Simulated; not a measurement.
# SiW3: the cost of one run

Method: DFT PBE, scalar-relativistic, plane waves, PAW.

### Step 1. The starting structure

The structure is cubic, space group Im-3m (No. 229). Conventional cell: a = 5.208 Å, b = 5.208 Å, c = 5.208 Å, α = 90.00°, β = 90.00°, γ = 90.00°. Si (site symmetry m-3m) has 6 W at 2.60 Å as nearest neighbours. W (site symmetry 4/mmm) is surrounded by 2 Si at 2.60 Å and 4 W at 2.60 Å.

As a file:

```
Si W
1.0
    -2.60377    2.60377    2.60377
     2.60377   -2.60377    2.60377
     2.60377    2.60377   -2.60377
Si W
1 3
Direct
  0.00000 0.00000 0.00000
  0.50000 0.50000 0.00000
  0.50000 0.00000 0.50000
  0.00000 0.50000 0.50000
```

It goes back to an entry of the Materials Project, which need not be the stable form.

It is the result of an earlier relaxation at this level (volume 17.65 Å³/atom; gap on the mesh: none (metal)).

### Step 2. Zero of energy

Reference values: F = -31784.9155 eV; pressure 0.17 GPa; largest force 0.000 eV/Å; gap on the mesh none (metal). It was computed beforehand with the settings of the runs below.

### Step 3. Breaking the symmetry

All atoms moved at random, sigma 0.15 Å a component, cell strained at random, sigma 0.01. Displacements in the unstrained cell, with the mean shift removed:

| atom | ux (Å) | uy (Å) | uz (Å) |
| --- | --- | --- | --- |
| Si1 | 0.039 | -0.179 | -0.193 |
| W2 | -0.196 | 0.073 | 0.094 |
| W3 | 0.107 | 0.141 | -0.224 |
| W4 | 0.050 | -0.035 | 0.322 |

Strain (xx, yy, zz, yz, xz, xy; engineering shear): (-0.0134, -0.0118, -0.0092, -0.0103, 0.0013, -0.0115).

### Step 4. The disturbed cell, one point

Contents of input.yaml:

```yaml
crystal:
  lattice:
    - [-2.5821627097, 2.57470727, 2.5647732603]
    - [2.5856254206, -2.6014211504, 2.5949498516]
    - [2.5522432074, 2.5715016481, -2.5914871407]
  atoms:
    - { symbol: Si, position: [-0.0714042585, -0.0294846661, -0.0267809567] }
    - { symbol: W, position: [0.5321814696, 0.4804044797, -0.0236382751] }
    - { symbol: W, position: [0.4841151278, -0.0223711239, 0.5476295447] }
    - { symbol: W, position: [0.0551076611, 0.5714513103, 0.5027896871] }
basis:
  ecutwfc: 420
kpoints:
  mp_grid: { grid: [10, 10, 10] }
hamiltonian:
  xc: pbe
scf:
  occupations: { method: gaussian, width: 0.15 }
output:
  forces: true
  stress: true
  eigenvalues: true
```

Command:

```
> dft run input.yaml --threads 2 --pin off --max-ram 5120MiB --backend cpu --events-out ev --progress --plain --runs-dir out
```

**Question.** How long does this run take on 2 threads of Oxide Virtual Turin-like (Zen 5), shared host, and how much memory does it need?

About 39 s, with a peak of 1.1 GiB.
